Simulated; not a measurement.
# Molecular dynamics of LiB₃

The input (input.yaml):

```yaml
crystal:
  lattice:
    - [6.015511, 0.0, 0.0]
    - [0.0, 6.015511, 0.0]
    - [0.0, 0.0, 8.364935]
  atoms:
    - { symbol: Li, position: [0.17743584, 0.67743642, 0.24999957] }
    - { symbol: Li, position: [0.82256436, 0.3225635, 0.24999958] }
    - { symbol: Li, position: [0.32256339, 0.17743584, 0.24999962] }
    - { symbol: Li, position: [0.6774364, 0.82256429, 0.24999959] }
    - { symbol: B, position: [0.49999987, 0.49999993, 0.3527485] }
    - { symbol: B, position: [1.0e-07, 8.0e-08, 0.35274855] }
    - { symbol: B, position: [0.49999989, 0.49999992, 0.14725152] }
    - { symbol: B, position: [1.2e-07, 9.0e-08, 0.14725148] }
    - { symbol: B, position: [0.67448306, 0.62296672, 1.4e-07] }
    - { symbol: B, position: [0.32551693, 0.37703319, 1.4e-07] }
    - { symbol: B, position: [0.82551697, 0.12296688, 2.0e-07] }
    - { symbol: B, position: [0.17448311, 0.87703326, 2.2e-07] }
    - { symbol: B, position: [0.62296667, 0.32551687, 1.3e-07] }
    - { symbol: B, position: [0.3770332, 0.67448305, 1.5e-07] }
    - { symbol: B, position: [0.12296688, 0.17448303, 2.3e-07] }
    - { symbol: B, position: [0.87703317, 0.82551697, 1.9e-07] }
    - { symbol: Li, position: [0.17743613, 0.67743496, 0.75000026] }
    - { symbol: Li, position: [0.82256396, 0.32256495, 0.75000024] }
    - { symbol: Li, position: [0.32256489, 0.17743619, 0.7500002] }
    - { symbol: Li, position: [0.67743501, 0.82256395, 0.75000025] }
    - { symbol: B, position: [0.49999991, 0.4999999, 0.852749] }
    - { symbol: B, position: [9.0e-08, 9.0e-08, 0.85274852] }
    - { symbol: B, position: [0.4999999, 0.49999992, 0.64725126] }
    - { symbol: B, position: [7.0e-08, 9.0e-08, 0.64725107] }
    - { symbol: B, position: [0.6744828, 0.62296614, 0.49999983] }
    - { symbol: B, position: [0.32551717, 0.37703384, 0.49999982] }
    - { symbol: B, position: [0.82551747, 0.12296605, 0.49999998] }
    - { symbol: B, position: [0.17448258, 0.87703398, 0.49999994] }
    - { symbol: B, position: [0.62296614, 0.32551716, 0.49999984] }
    - { symbol: B, position: [0.37703382, 0.67448279, 0.49999981] }
    - { symbol: B, position: [0.12296609, 0.17448254, 0.49999995] }
    - { symbol: B, position: [0.877034, 0.82551745, 0.49999997] }
basis:
  ecutwfc: 420.0
kpoints:
  mp_grid: { grid: [2, 2, 1] }
hamiltonian:
  xc: pbesol
scf:
  occupations: { method: fermi_dirac, width: 0.05 }
  lower_state_search: "off"
md:
  timestep: 1
  n_steps: 360
  ensemble: nve
  temperature: 1120.0
  initial_velocities: maxwell_boltzmann
  seed: 104549
```

Launched with:

```bash
$ dft run input.yaml --threads 1 --pin off --max-ram 3072MiB --backend cpu --events-out ev --progress --plain --runs-dir out
```

It goes on from the last frame of an earlier run, with new velocities.

Output, in part (step lines):

```
md step     0: t =     0.00 fs  T =  1120.0 K  F+E_penalty+E_count = -5292.77560493 eV  E_kin = 4.487907 eV  conserved = -5288.28769777 eV  (7 SCF iters)
md step     1: t =     1.00 fs  T =  1109.2 K  F+E_penalty+E_count = -5292.73241646 eV  E_kin = 4.444811 eV  conserved = -5288.28760570 eV  (6 SCF iters)
md step     2: t =     2.00 fs  T =  1064.2 K  F+E_penalty+E_count = -5292.55087368 eV  E_kin = 4.264328 eV  conserved = -5288.28654534 eV  (6 SCF iters)
md step     3: t =     3.00 fs  T =   989.2 K  F+E_penalty+E_count = -5292.24831670 eV  E_kin = 3.963727 eV  conserved = -5288.28458944 eV  (6 SCF iters)
md step     4: t =     4.00 fs  T =   892.0 K  F+E_penalty+E_count = -5291.85628853 eV  E_kin = 3.574349 eV  conserved = -5288.28193975 eV  (6 SCF iters)
md step     5: t =     5.00 fs  T =   783.2 K  F+E_penalty+E_count = -5291.41720125 eV  E_kin = 3.138268 eV  conserved = -5288.27893295 eV  (4 SCF iters)
md step     6: t =     6.00 fs  T =   674.5 K  F+E_penalty+E_count = -5290.97890104 eV  E_kin = 2.702885 eV  conserved = -5288.27601578 eV  (3 SCF iters)
md step     7: t =     7.00 fs  T =   577.5 K  F+E_penalty+E_count = -5290.58763126 eV  E_kin = 2.313966 eV  conserved = -5288.27366517 eV  (3 SCF iters)
[... lines left out ...]
```

The steps, from the saved trajectory:

```csv
time (fs),T (K),potential energy less start (eV),conserved less start (meV/atom)
0.0,1120,0.000,0.00
12.0,447,2.707,0.34
24.0,360,3.056,0.39
36.0,568,2.223,0.32
48.0,675,1.793,0.25
60.0,597,2.103,0.26
72.0,496,2.511,0.34
84.0,598,2.102,0.28
96.0,634,1.955,0.27
108.0,635,1.950,0.26
120.0,495,2.514,0.33
132.0,524,2.396,0.30
144.0,636,1.947,0.26
156.0,605,2.075,0.29
168.0,517,2.427,0.33
180.0,470,2.615,0.34
192.0,652,1.884,0.25
204.0,658,1.861,0.30
216.0,564,2.237,0.31
228.0,514,2.439,0.29
240.0,673,1.798,0.25
252.0,618,2.023,0.28
264.0,550,2.295,0.29
276.0,598,2.099,0.28
288.0,545,2.314,0.29
300.0,615,2.032,0.25
312.0,473,2.605,0.38
324.0,532,2.368,0.34
336.0,511,2.450,0.33
348.0,675,1.791,0.28
360.0,600,2.092,0.30
```

The run went to its last step. The conserved energy stayed within 0.49 meV per atom of its start (net change 0.3 meV per atom), so the integration is sound. The temperature averaged 0.52 of the 1120 K drawn at the start: a run that starts near a minimum puts about half its kinetic energy into the potential. A run of 0.36 ps of so small a system gives no equilibrium averages. Limits of this set-up: coarse k mesh.

Mean squared displacements from the first frame to the last, about the centre of mass: Li 0.11 Å², B 0.01 Å².

Last frame:

```xyz
32
Lattice="6.0155 0.0000 0.0000 0.0000 6.0155 0.0000 0.0000 0.0000 8.3649" Properties=species:S:1:pos:R:3
Li 1.040 4.374 1.915
Li 5.040 2.092 2.061
Li 1.956 0.774 2.394
Li 4.300 4.612 1.883
B 3.003 2.978 2.969
B -0.064 0.020 2.981
B 2.841 3.034 1.248
B -0.019 0.021 1.178
B 4.072 3.802 -0.093
B 1.928 2.279 0.050
B 5.020 0.752 -0.096
B 1.093 5.253 -0.014
B 3.820 2.047 -0.018
B 2.297 4.060 -0.034
B 0.657 1.081 -0.003
B 5.178 5.036 -0.019
Li 1.405 4.291 6.177
Li 5.272 2.000 6.382
Li 1.952 1.126 6.130
Li 4.093 4.964 6.274
B 3.038 2.964 7.189
B 0.132 -0.064 7.130
B 2.963 2.907 5.402
B -0.030 -0.043 5.438
B 3.920 3.725 4.144
B 1.892 2.305 4.192
B 5.005 0.703 4.260
B 1.012 5.225 4.190
B 3.715 1.896 4.169
B 2.199 4.030 4.331
B 0.654 1.033 4.278
B 5.188 5.002 4.204
```

Run time: 18 min on 1 thread of Arm Neoverse V2, on a shared host, peak memory 0.58 GiB.
